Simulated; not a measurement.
**C2H7GeN: single points with varied inputs**

How do the results and run time of C2H7GeN respond when the settings are drawn wide?

Computed with an electronic-structure code, Gaussian basis. Level: the settings change from run to run.

## Step 1: The geometry

An earlier PBE0-D4 in a triple-zeta def2 set relaxation fixed the geometry.

SMILES `C=C[NH][GeH3]`, 11 atoms, charge 0, spin multiplicity 1.

Atoms are counted from 1 here; the program's logs count them from 0.

Bond lengths: C1–C2 1.334 Å, C1–H5 1.085 Å, C1–H6 1.081 Å, C2–N3 1.378 Å, C2–H7 1.088 Å, N3–Ge4 1.840 Å, N3–H8 1.009 Å, Ge4–H9 1.543 Å, Ge4–H10 1.534 Å, Ge4–H11 1.535 Å. Angles: C2–C1–H5 122.0°, C2–C1–H6 120.2°, H5–C1–H6 117.8°, C1–C2–N3 126.9°, C1–C2–H7 119.3°, N3–C2–H7 113.8°, C2–N3–Ge4 123.3°, C2–N3–H8 114.4°, Ge4–N3–H8 117.7°, N3–Ge4–H9 112.4°, N3–Ge4–H10 106.4°, N3–Ge4–H11 106.4°, H9–Ge4–H10 109.9°, H9–Ge4–H11 109.5°, H10–Ge4–H11 112.1°.

Coordinates:

```
atom    x (Å)    y (Å)    z (Å)
  C1  -0.3803   2.1152  -0.3229
  C2  -0.4484   0.8529   0.1030
  N3   0.0696  -0.2612  -0.5220
 Ge4   0.4260  -1.8390   0.3559
  H5   0.1468   2.3879  -1.2310
  H6  -0.8703   2.9029   0.2314
  H7  -0.9871   0.6296   1.0219
  H8   0.5942  -0.0620  -1.3607
  H9   1.6861  -1.7464   1.2416
 H10   0.6268  -2.9038  -0.7301
 H11  -0.7981  -2.1329   1.2338
```

## Step 2: revPBE/aug-cc-pVTZ

Set apart from the defaults: D3(BJ) dispersion, high accuracy, the search for lower states set to light.

File in.yaml:

```yaml
crystal:
  periodic: [false, false, false]
  atoms:
    - {symbol: C, position_ang: [-0.380305, 2.115200, -0.322899]}
    - {symbol: C, position_ang: [-0.448420, 0.852879, 0.102978]}
    - {symbol: N, position_ang: [0.069636, -0.261173, -0.522043]}
    - {symbol: Ge, position_ang: [0.426041, -1.839032, 0.355894]}
    - {symbol: H, position_ang: [0.146791, 2.387856, -1.231006]}
    - {symbol: H, position_ang: [-0.870298, 2.902867, 0.231403]}
    - {symbol: H, position_ang: [-0.987128, 0.629621, 1.021950]}
    - {symbol: H, position_ang: [0.594176, -0.061985, -1.360704]}
    - {symbol: H, position_ang: [1.686147, -1.746427, 1.241563]}
    - {symbol: H, position_ang: [0.626776, -2.903801, -0.730150]}
    - {symbol: H, position_ang: [-0.798115, -2.132903, 1.233815]}
basis:
  gaussian: {orbitals: aug-cc-pVTZ}
hamiltonian: {xc: {name: revPBE}, dispersion: d3bj}
accuracy: high
scf: {lower_state_search: light}
output: {forces: true}
```

The run is started by

```sh
$ dft run in.yaml --threads 4 --pin off --events-out ev --progress --plain --max-ram 10444MiB
```

What it wrote:

```text
Functional definition: revPBE
  name "revPBE"
  cite "Zhang & Yang, Phys. Rev. Lett. 80, 890 (1998) doi:10.1103/PhysRevLett.80.890"
  cite "Perdew, Burke & Ernzerhof, Phys. Rev. Lett. 77, 3865 (1996) doi:10.1103/PhysRevLett.77.3865"
  parameter kappa = 1.245
  parameter beta = 0.06672455060314922
  exchange = pbe_x(kappa = kappa, mu = beta*pi^2/3)
  correlation = pbe_c(beta = beta)
5416 factors; integrals over basis functions are off by at most 4.4e-9 eV
mean field evaluation 1: about -60178.4407 eV, gradient 8.1e1 eV
mean field evaluation 2: about -60100.9618 eV, gradient 1.7e2 eV
mean field evaluation 4: about -60191.2941 eV, gradient 2.3e1 eV
mean field evaluation 8: about -60192.6486 eV, gradient 6.0e-1 eV
mean field evaluation 16: about -60192.6492 eV, gradient 4.1e-5 eV
mean field -60192.64920327 eV, -2212.0390581772 hartree, gradient 5.3e-8 eV, S^2 0.000000; 0 other end points of the search recorded, 0 dependent functions left out
the calculation of the forces begins
reference -60192.64921304 eV, -2212.0390585361 hartree; 29, 29 occupied and 329, 329 virtual orbitals, 5416 factors
Total energy: -60193.17509920 eV, -2212.0583844962 hartree
Atom 0 at    -0.380305     2.115200    -0.322899 Å, force     0.027556     0.579940    -0.183100 eV/Å
Atom 1 at    -0.448420     0.852879     0.102978 Å, force    -0.151098    -0.241059     0.346070 eV/Å
Atom 2 at     0.069636    -0.261173    -0.522043 Å, force    -0.074459    -0.131525    -0.207104 eV/Å
Atom 3 at     0.426041    -1.839032     0.355894 Å, force     0.069589    -0.325743     0.150222 eV/Å
Atom 4 at     0.146791     2.387856    -1.231006 Å, force     0.115783     0.078270    -0.197919 eV/Å
Atom 5 at    -0.870298     2.902867     0.231403 Å, force    -0.110104     0.187490     0.107966 eV/Å
Atom 6 at    -0.987128     0.629621     1.021950 Å, force    -0.108893    -0.062513     0.196188 eV/Å
Atom 7 at     0.594176    -0.061985    -1.360704 Å, force     0.188399     0.048917    -0.296561 eV/Å
Atom 8 at     1.686147    -1.746427     1.241563 Å, force     0.156266     0.013552     0.114671 eV/Å
Atom 9 at     0.626776    -2.903801    -0.730150 Å, force     0.024532    -0.120953    -0.125541 eV/Å
Atom 10 at    -0.798115    -2.132903     1.233815 Å, force    -0.137570    -0.026377     0.095108 eV/Å
Dipole moment:     0.132121    -0.245724    -0.035036 e Å
```

Wall time 14 s (4 threads of AMD EPYC 9R45, shared host); peak memory 4.1 GiB.

Largest force 0.609 eV/Å, dipole 1.35 D.

## Step 3: PBE0/def2-mTZVPP

This run has charge -1, multiplicity 2, D4 dispersion.

in.yaml, as its differences from that of step 2:

```diff
@@ -15,6 +15,6 @@
 basis:
-  gaussian: {orbitals: aug-cc-pVTZ}
-hamiltonian: {xc: {name: revPBE}, dispersion: d3bj}
-accuracy: high
-scf: {lower_state_search: light}
+  gaussian: {orbitals: def2-mTZVPP}
+total_charge: -1
+magnetization: {spin_polarized: true, initial_magnetization: 1}
+hamiltonian: {xc: {name: PBE0}, dispersion: d4}
 output: {forces: true}
```

Same command.

What it wrote:

```text
Functional definition: PBE0
  name "PBE0"
  cite "Adamo & Barone, J. Chem. Phys. 110, 6158 (1999) doi:10.1063/1.478522"
  cite "Perdew, Burke & Ernzerhof, Phys. Rev. Lett. 77, 3865 (1996) doi:10.1103/PhysRevLett.77.3865"
  parent pbe
  parameter a = 0.25
  parameter kappa = 0.804
  parameter beta = 0.06672455060314922
  exchange = (1 - a)*pbe_x(kappa = kappa, mu = beta*pi^2/3) + a*exact_x
  correlation = pbe_c(beta = beta)
1245 factors; integrals over basis functions are off by at most 1.2e-3 eV
mean field evaluation 1: about -60175.8618 eV, gradient 3.8e1 eV
mean field evaluation 2: about -60138.6295 eV, gradient 7.9e1 eV
mean field evaluation 4: about -60182.3930 eV, gradient 1.0e1 eV
mean field evaluation 8: about -60183.0982 eV, gradient 5.5e-1 eV
mean field evaluation 16: about -60183.1031 eV, gradient 7.6e-3 eV
mean field evaluation 32: about -60181.7689 eV, gradient 9.7e0 eV
mean field -60183.10307662 eV, -2211.6882444933 hartree, gradient 5.4e-6 eV, S^2 0.752305; 3 other end points of the search recorded, 0 dependent functions left out
the calculation of the forces begins
reference -60183.10310770 eV, -2211.6882456355 hartree; 30, 29 occupied and 103, 104 virtual orbitals, 1245 factors
Total energy: -60183.30683174 eV, -2211.6957323559 hartree
Atom 0 at    -0.380305     2.115200    -0.322899 Å, force     0.202998     1.242602    -0.213142 eV/Å
Atom 1 at    -0.448420     0.852879     0.102978 Å, force    -0.148076    -1.495576    -0.536118 eV/Å
Atom 2 at     0.069636    -0.261173    -0.522043 Å, force    -1.474147     2.205039    -0.236145 eV/Å
Atom 3 at     0.426041    -1.839032     0.355894 Å, force     1.320653    -2.465430     1.182385 eV/Å
Atom 4 at     0.146791     2.387856    -1.231006 Å, force    -0.142920     0.040960    -0.084497 eV/Å
Atom 5 at    -0.870298     2.902867     0.231403 Å, force     0.085923     0.210396     0.130831 eV/Å
Atom 6 at    -0.987128     0.629621     1.021950 Å, force     0.048796    -0.077537     0.054273 eV/Å
Atom 7 at     0.594176    -0.061985    -1.360704 Å, force     0.346528     0.062985    -0.223746 eV/Å
Atom 8 at     1.686147    -1.746427     1.241563 Å, force     0.018719    -0.160063     0.096581 eV/Å
Atom 9 at     0.626776    -2.903801    -0.730150 Å, force     0.031312     0.036131    -0.153739 eV/Å
Atom 10 at    -0.798115    -2.132903     1.233815 Å, force    -0.289787     0.400493    -0.016682 eV/Å
Dipole moment:    -0.053665     0.122299    -0.146349 e Å
```

Wall time 1.9 s (4 threads of AMD EPYC 9R45, shared host).

Largest force 3.037 eV/Å, ⟨S²⟩ 0.752.

## Step 4: PBE-QIDH/def2-TZVPP

Set apart from the defaults: atoms shaken by 0.15 Å, a point charge of 2.00 e beside it, the search for lower states set to light.

File in.yaml:

```yaml
crystal:
  periodic: [false, false, false]
  atoms:
    - {symbol: C, position_ang: [-0.317003, 1.979579, -0.502598]}
    - {symbol: C, position_ang: [-0.296561, 1.093746, -0.044858]}
    - {symbol: N, position_ang: [0.089203, -0.094764, -0.465363]}
    - {symbol: Ge, position_ang: [0.338674, -1.706887, 0.432122]}
    - {symbol: H, position_ang: [0.188574, 2.383494, -1.134401]}
    - {symbol: H, position_ang: [-0.957020, 2.791774, 0.081981]}
    - {symbol: H, position_ang: [-1.099479, 0.731890, 1.147193]}
    - {symbol: H, position_ang: [0.575425, -0.016845, -1.173582]}
    - {symbol: H, position_ang: [1.616780, -1.858558, 1.221393]}
    - {symbol: H, position_ang: [0.498152, -2.908965, -0.931510]}
    - {symbol: H, position_ang: [-0.652340, -1.955522, 1.157823]}
basis:
  gaussian: {orbitals: def2-TZVPP, point_charges: [{charge: 2.00, position_ang: [5.021, -0.681, -0.752]}]}
hamiltonian: {xc: {name: PBE-QIDH}}
scf: {lower_state_search: light}
output: {forces: true}
```

Same command.

What it wrote:

```text
Functional definition: PBE-QIDH
  name "PBE-QIDH"
  cite "Brémond, Sancho-García, Pérez-Jiménez & Adamo, J. Chem. Phys. 141, 031101 (2014) doi:10.1063/1.4890314"
  cite "Perdew, Burke & Ernzerhof, Phys. Rev. Lett. 77, 3865 (1996) doi:10.1103/PhysRevLett.77.3865"
  parameter a = 3^(-1/3)
  parameter c = 1/3
  exchange = (1 - a)*pbe_x + a*exact_x
  correlation = (1 - c)*pbe_c + c*(mp2_os + mp2_ss)
1408 factors; integrals over basis functions are off by at most 1.0e-3 eV
mean field evaluation 1: about -60147.6482 eV, gradient 6.5e1 eV
mean field evaluation 2: about -60147.8653 eV, gradient 6.5e1 eV
mean field evaluation 4: about -60156.5686 eV, gradient 6.7e0 eV
mean field evaluation 8: about -60156.6702 eV, gradient 4.6e-1 eV
mean field evaluation 16: about -60156.6708 eV, gradient 3.5e-4 eV
mean field -60156.67079865 eV, -2210.7168761944 hartree, gradient 2.8e-6 eV, S^2 0.000000; 0 other end points of the search recorded, 0 dependent functions left out
12 core orbitals not correlated: weight in the atoms' cores, before any rotation towards them, 1.000 or more for the frozen orbitals, at most 0.000 for the correlated occupied ones
reference -60156.67081153 eV, -2210.7168766676 hartree; 17, 17 occupied and 210, 210 virtual orbitals, 1408 factors
second order -24.51066999 eV of doubles, -0.00000000 eV of singles
the calculation of the forces begins
Total energy: -60164.84103486 eV, -2211.0171268370 hartree
Atom 0 at    -0.317003     1.979579    -0.502598 Å, force    -7.513951    45.517052   -12.912598 eV/Å
Atom 1 at    -0.296561     1.093746    -0.044858 Å, force    -4.314905   -45.852882    27.762099 eV/Å
Atom 2 at     0.089203    -0.094764    -0.465363 Å, force    -2.512747    -5.378619     7.628911 eV/Å
Atom 3 at     0.338674    -1.706887     0.432122 Å, force     5.860901     0.562854    -7.755575 eV/Å
Atom 4 at     0.188574     2.383494    -1.134401 Å, force     5.370517     4.227852    -8.050860 eV/Å
Atom 5 at    -0.957020     2.791774     0.081981 Å, force     1.511140    -1.291005    -1.713348 eV/Å
Atom 6 at    -1.099479     0.731890     1.147193 Å, force     2.283634     1.377423    -3.218250 eV/Å
Atom 7 at     0.575425    -0.016845    -1.173582 Å, force     5.733092     0.493666    -9.318222 eV/Å
Atom 8 at     1.616780    -1.858558     1.221393 Å, force     0.867472     0.203114     0.211065 eV/Å
Atom 9 at     0.498152    -2.908965    -0.931510 Å, force    -0.100932     1.971763     2.112722 eV/Å
Atom 10 at    -0.652340    -1.955522     1.157823 Å, force    -6.992803    -1.748942     5.145157 eV/Å
Dipole moment:    -0.392294     0.160878     0.079703 e Å
```

Run time: 4.2 s. Hardware: 4 threads of AMD EPYC 9R45, shared host; peak memory 0.81 GiB.

Largest force 53.776 eV/Å, dipole 2.07 D.

## Step 5: r2SCAN/def2-mTZVP

Options: atoms shaken by 0.08 Å, high accuracy.

File in.yaml:

```yaml
crystal:
  periodic: [false, false, false]
  atoms:
    - {symbol: C, position_ang: [-0.405713, 2.141776, -0.283809]}
    - {symbol: C, position_ang: [-0.526301, 0.892988, 0.175888]}
    - {symbol: N, position_ang: [-0.070365, -0.330834, -0.582805]}
    - {symbol: Ge, position_ang: [0.384831, -1.916722, 0.326900]}
    - {symbol: H, position_ang: [0.257202, 2.385910, -1.225673]}
    - {symbol: H, position_ang: [-0.809496, 2.902096, 0.339653]}
    - {symbol: H, position_ang: [-0.955884, 0.722087, 1.073778]}
    - {symbol: H, position_ang: [0.554330, -0.030094, -1.293414]}
    - {symbol: H, position_ang: [1.639539, -1.803125, 1.198628]}
    - {symbol: H, position_ang: [0.668766, -2.882091, -0.654728]}
    - {symbol: H, position_ang: [-0.882684, -2.265711, 1.187144]}
basis:
  gaussian: {orbitals: def2-mTZVP}
hamiltonian: {xc: {name: r2SCAN}}
accuracy: high
```

The command is unchanged.

What it wrote:

```text
Functional definition: r2SCAN
  name "r2SCAN"
  cite "Furness, Kaplan, Ning, Perdew & Sun, J. Phys. Chem. Lett. 11, 8208 (2020) doi:10.1021/acs.jpclett.0c02405"
  cite "Furness, Kaplan, Ning, Perdew & Sun, J. Phys. Chem. Lett. 11, 9248 (2020) doi:10.1021/acs.jpclett.0c03077"
  parent r2scan
  parameter k0 = 0.174
  parameter k1 = 0.065
  parameter a1 = 4.9479
  exchange = r2scan_x(k0 = k0, k1 = k1, a1 = a1)
  correlation = r2scan_c
2364 factors; integrals over basis functions are off by at most 1.3e-8 eV
mean field evaluation 1: about -60183.5810 eV, gradient 6.8e1 eV
mean field evaluation 2: about -60161.2536 eV, gradient 1.1e2 eV
mean field evaluation 4: about -60192.7751 eV, gradient 1.4e1 eV
mean field evaluation 8: about -60193.2791 eV, gradient 2.8e-1 eV
mean field evaluation 16: about -60193.2805 eV, gradient 4.8e-5 eV
mean field -60193.28047354 eV, -2212.0622569316 hartree, gradient 4.2e-8 eV, S^2 0.000000; 0 other end points of the search recorded, 0 dependent functions left out
reference -60193.28047451 eV, -2212.0622569672 hartree; 29, 29 occupied and 85, 85 virtual orbitals, 2364 factors
Total energy: -60193.28047451 eV, -2212.0622569672 hartree
```

Wall time 1.8 s (4 threads of AMD EPYC 9R45, shared host).

## Step 6: PBE0/def2-TZVPD

Options: charge +1, multiplicity 2, atoms shaken by 0.03 Å, D3(BJ) with three-body dispersion.

File in.yaml:

```yaml
crystal:
  periodic: [false, false, false]
  atoms:
    - {symbol: C, position_ang: [-0.369568, 2.102592, -0.315477]}
    - {symbol: C, position_ang: [-0.426260, 0.851218, 0.144523]}
    - {symbol: N, position_ang: [0.120060, -0.284486, -0.530220]}
    - {symbol: Ge, position_ang: [0.391576, -1.895516, 0.345174]}
    - {symbol: H, position_ang: [0.142060, 2.418651, -1.175943]}
    - {symbol: H, position_ang: [-0.820539, 2.927181, 0.261971]}
    - {symbol: H, position_ang: [-0.997150, 0.630578, 1.016106]}
    - {symbol: H, position_ang: [0.593206, -0.110917, -1.376331]}
    - {symbol: H, position_ang: [1.680765, -1.745807, 1.159794]}
    - {symbol: H, position_ang: [0.632921, -2.939145, -0.714892]}
    - {symbol: H, position_ang: [-0.806986, -2.117510, 1.212305]}
basis:
  gaussian: {orbitals: def2-TZVPD}
total_charge: 1
magnetization: {spin_polarized: true, initial_magnetization: 1}
hamiltonian: {xc: {name: PBE0}, dispersion: d3bjatm}
```

The command is unchanged.

What it wrote:

```text
Functional definition: PBE0
  name "PBE0"
  cite "Adamo & Barone, J. Chem. Phys. 110, 6158 (1999) doi:10.1063/1.478522"
  cite "Perdew, Burke & Ernzerhof, Phys. Rev. Lett. 77, 3865 (1996) doi:10.1103/PhysRevLett.77.3865"
  parent pbe
  parameter a = 0.25
  parameter kappa = 0.804
  parameter beta = 0.06672455060314922
  exchange = (1 - a)*pbe_x(kappa = kappa, mu = beta*pi^2/3) + a*exact_x
  correlation = pbe_c(beta = beta)
1310 factors; their error is unknown
mean field evaluation 1: about -60156.9439 eV, gradient 6.2e1 eV
mean field evaluation 2: about -60081.4045 eV, gradient 1.2e2 eV
mean field evaluation 4: about -60176.6458 eV, gradient 1.0e1 eV
mean field evaluation 8: about -60177.2617 eV, gradient 2.8e-1 eV
mean field evaluation 16: about -60177.4826 eV, gradient 1.2e-3 eV
mean field -60177.48262753 eV, -2211.4816967990 hartree, gradient 5.0e-5 eV, S^2 0.774124; 0 other end points of the search recorded, 0 dependent functions left out
reference -60177.48266014 eV, -2211.4816979973 hartree; 29, 28 occupied and 199, 200 virtual orbitals, 1310 factors
Total energy: -60177.66339611 eV, -2211.4883399218 hartree
```

Run time: 1.9 s. Hardware: 4 threads of AMD EPYC 9R45, shared host; peak memory 0.8 GiB.

⟨S²⟩ 0.774.

## Step 7: wB97M-V/aug-pcseg-2

Set apart from the defaults: multiplicity 3, atoms shaken by 0.03 Å, relativity set to scalar, the search for lower states set to light.

File in.yaml:

```yaml
crystal:
  periodic: [false, false, false]
  atoms:
    - {symbol: C, position_ang: [-0.381653, 2.128904, -0.287909]}
    - {symbol: C, position_ang: [-0.468129, 0.851446, 0.112899]}
    - {symbol: N, position_ang: [0.106390, -0.278386, -0.479008]}
    - {symbol: Ge, position_ang: [0.454327, -1.851886, 0.325013]}
    - {symbol: H, position_ang: [0.204586, 2.354608, -1.226869]}
    - {symbol: H, position_ang: [-0.891022, 2.928601, 0.288594]}
    - {symbol: H, position_ang: [-0.962104, 0.594625, 1.054528]}
    - {symbol: H, position_ang: [0.585425, -0.132882, -1.302031]}
    - {symbol: H, position_ang: [1.689854, -1.741656, 1.257146]}
    - {symbol: H, position_ang: [0.612338, -2.914614, -0.733177]}
    - {symbol: H, position_ang: [-0.808533, -2.106970, 1.205307]}
basis:
  gaussian: {orbitals: aug-pcseg-2}
magnetization: {spin_polarized: true, initial_magnetization: 2}
hamiltonian: {xc: {name: wB97M-V}, pseudopotentials: {relativity: scalar}}
scf: {lower_state_search: light}
output: {forces: true}
```

Launched as before.

What it wrote:

```text
Functional definition: wB97M-V
  name "wB97M-V"
  cite "Mardirossian & Head-Gordon, J. Chem. Phys. 144, 214110 (2016) doi:10.1063/1.4952647"
  cite "Becke, J. Chem. Phys. 107, 8554 (1997) doi:10.1063/1.475007"
  cite "Vydrov & Van Voorhis, J. Chem. Phys. 133, 244103 (2010) doi:10.1063/1.3521275"
  # Of w^i u^j: cxij and so on, Table III.
  parameter omega = 0.3/bohr
  parameter cx = 0.15
  parameter cx01 = 1.007
  parameter cx10 = 0.259
  parameter css00 = 0.443
  parameter css04 = -1.437
  parameter css10 = -4.535
  parameter css20 = -3.390
  parameter css43 = 4.278
  parameter cos00 = 1.000
  parameter cos10 = 1.358
  parameter cos20 = 2.924
  parameter cos21 = -8.812
  parameter cos60 = -1.390
  parameter cos61 = 9.142
  parameter b = 6.0
  parameter c = 0.01
  gx(w, u) = 1 - cx + cx01*u + cx10*w
  gss(w, u) = css00 + css04*u^4 + css10*w + css20*w^2 + css43*w^4*u^3
  gos(w, u) = cos00 + cos10*w + (cos20 + cos21*u)*w^2 + (cos60 + cos61*u)*w^6
  exchange = spin_sum(e_x_unif_sr(omega)*gx(b97_w, b97_u_x)) + cx*exact_x_sr(omega) + exact_x_lr(omega)
  correlation = spin_sum(e_c_pw_mod_same_spin*gss(b97_w, b97_u_same))
      + integral(e_c_pw_mod_opposite_spin*gos(b97_w_opposite, b97_u_opposite)) + vv10(b, c)
1479 factors; their error is unknown
656 factors; integrals over basis functions are off by at most 3.6e-5 eV
mean field evaluation 1: about -60650.5152 eV, gradient 4.1e1 eV
mean field evaluation 2: about -60644.5374 eV, gradient 4.9e1 eV
mean field evaluation 4: about -60658.8955 eV, gradient 3.9e0 eV
mean field evaluation 8: about -60659.0270 eV, gradient 1.6e-1 eV
mean field evaluation 16: about -60659.1633 eV, gradient 3.0e-3 eV
mean field evaluation 32: about -60659.0174 eV, gradient 2.0e0 eV
mean field -60659.16331058 eV, -2229.1831354062 hartree, gradient 5.3e-5 eV, S^2 2.006181; 2 other end points of the search recorded, 0 dependent functions left out
the calculation of the forces begins
reference -60659.16340915 eV, -2229.1831390287 hartree; 30, 28 occupied and 328, 330 virtual orbitals, 1479 factors
Total energy: -60659.16340915 eV, -2229.1831390287 hartree
Relativity: scalar
Atom 0 at    -0.381653     2.128904    -0.287909 Å, force     1.321486     7.164310    -3.563766 eV/Å
Atom 1 at    -0.468129     0.851446     0.112899 Å, force    -1.262052    -8.426147     3.676592 eV/Å
Atom 2 at     0.106390    -0.278386    -0.479008 Å, force    -1.090113     1.743998     1.017234 eV/Å
Atom 3 at     0.454327    -1.851886     0.325013 Å, force    -0.309420    -0.770346     1.636044 eV/Å
Atom 4 at     0.204586     2.354608    -1.226869 Å, force    -0.878948     0.151408     1.312275 eV/Å
Atom 5 at    -0.891022     2.928601     0.288594 Å, force     0.673110    -0.648171    -0.775066 eV/Å
Atom 6 at    -0.962104     0.594625     1.054528 Å, force     0.204978     0.188617    -0.339005 eV/Å
Atom 7 at     0.585425    -0.132882    -1.302031 Å, force     1.065041     0.611504    -2.136640 eV/Å
Atom 8 at     1.689854    -1.741656     1.257146 Å, force    -0.367515    -0.066838    -0.343081 eV/Å
Atom 9 at     0.612338    -2.914614    -0.733177 Å, force     0.065375     0.037130    -0.105199 eV/Å
Atom 10 at    -0.808533    -2.106970     1.205307 Å, force     0.578057     0.014534    -0.379388 eV/Å
Dipole moment:     0.165496    -0.264691    -0.108245 e Å
```

Run time: 29 s. Hardware: 4 threads of AMD EPYC 9R45, shared host; peak memory 3 GiB.

Largest force 9.280 eV/Å, dipole 1.59 D, ⟨S²⟩ 2.006.

(Part 1 of 2 ends here.)
